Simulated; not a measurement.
# Th3P4: the cost of one run

Method: DFT, PBE, plane-wave PAW, default files, scalar-relativistic, as far as a step names no other.

### 1 Starting point

The structure is cubic, space group I-43d (No. 220). Conventional cell: a = 8.617 Å, b = 8.617 Å, c = 8.617 Å, α = 90.00°, β = 90.00°, γ = 90.00°. Around Th (site symmetry -4) lie 8 P at 2.98 to 2.99 Å. Around P (site symmetry 3) lie 6 Th at 2.98 to 2.99 Å.

As a file:

```
Th P
1.0
    -4.30850    4.30850    4.30850
     4.30850   -4.30850    4.30850
     4.30850    4.30850   -4.30850
Th P
6 8
Direct
  0.25000 0.62500 0.37500
  0.37500 0.25000 0.62500
  0.75000 0.87500 0.12500
  0.12500 0.75000 0.87500
  0.62500 0.37500 0.25000
  0.87500 0.12500 0.75000
  0.16600 0.16600 0.16600
  0.83400 0.50000 0.00000
  0.50000 0.00000 0.33400
  0.00000 0.83400 0.50000
  0.33400 0.50000 0.00000
  0.66600 0.66600 0.66600
  0.00000 0.33400 0.50000
  0.50000 0.00000 0.83400
```

### 2 Single point at the given positions

The input, input.yaml:

```yaml
crystal:
  lattice:
    - [-4.3085, 4.3085, 4.3085]
    - [4.3085, -4.3085, 4.3085]
    - [4.3085, 4.3085, -4.3085]
  atoms:
    - { symbol: Th, position: [0.25, 0.625, 0.375] }
    - { symbol: Th, position: [0.375, 0.25, 0.625] }
    - { symbol: Th, position: [0.75, 0.875, 0.125] }
    - { symbol: Th, position: [0.125, 0.75, 0.875] }
    - { symbol: Th, position: [0.625, 0.375, 0.25] }
    - { symbol: Th, position: [0.875, 0.125, 0.75] }
    - { symbol: P, position: [0.166, 0.166, 0.166] }
    - { symbol: P, position: [0.834, 0.5, 0.0] }
    - { symbol: P, position: [0.5, 0.0, 0.334] }
    - { symbol: P, position: [0.0, 0.834, 0.5] }
    - { symbol: P, position: [0.334, 0.5, 0.0] }
    - { symbol: P, position: [0.666, 0.666, 0.666] }
    - { symbol: P, position: [0.0, 0.334, 0.5] }
    - { symbol: P, position: [0.5, 0.0, 0.834] }
kpoints:
  mp_grid: { grid: [4, 4, 4] }
scf:
  occupations: { method: fermi_dirac, width: 0.02 }
hamiltonian:
  xc: pbe
  pseudopotentials: { kind: paw }
output:
  forces: true
  stress: true
  populations: true
  efg: { contact_densities: true }
```

The run is started by

```bash
dft run input.yaml --threads 1 --pin off --max-ram 3072MiB --backend cpu --events-out ev --progress --plain --runs-dir out
```

Q: Estimate wall time and peak memory on 1 thread of an x86-64 CPU, shared host.

About 17 s, with a peak of 0.75 GiB.
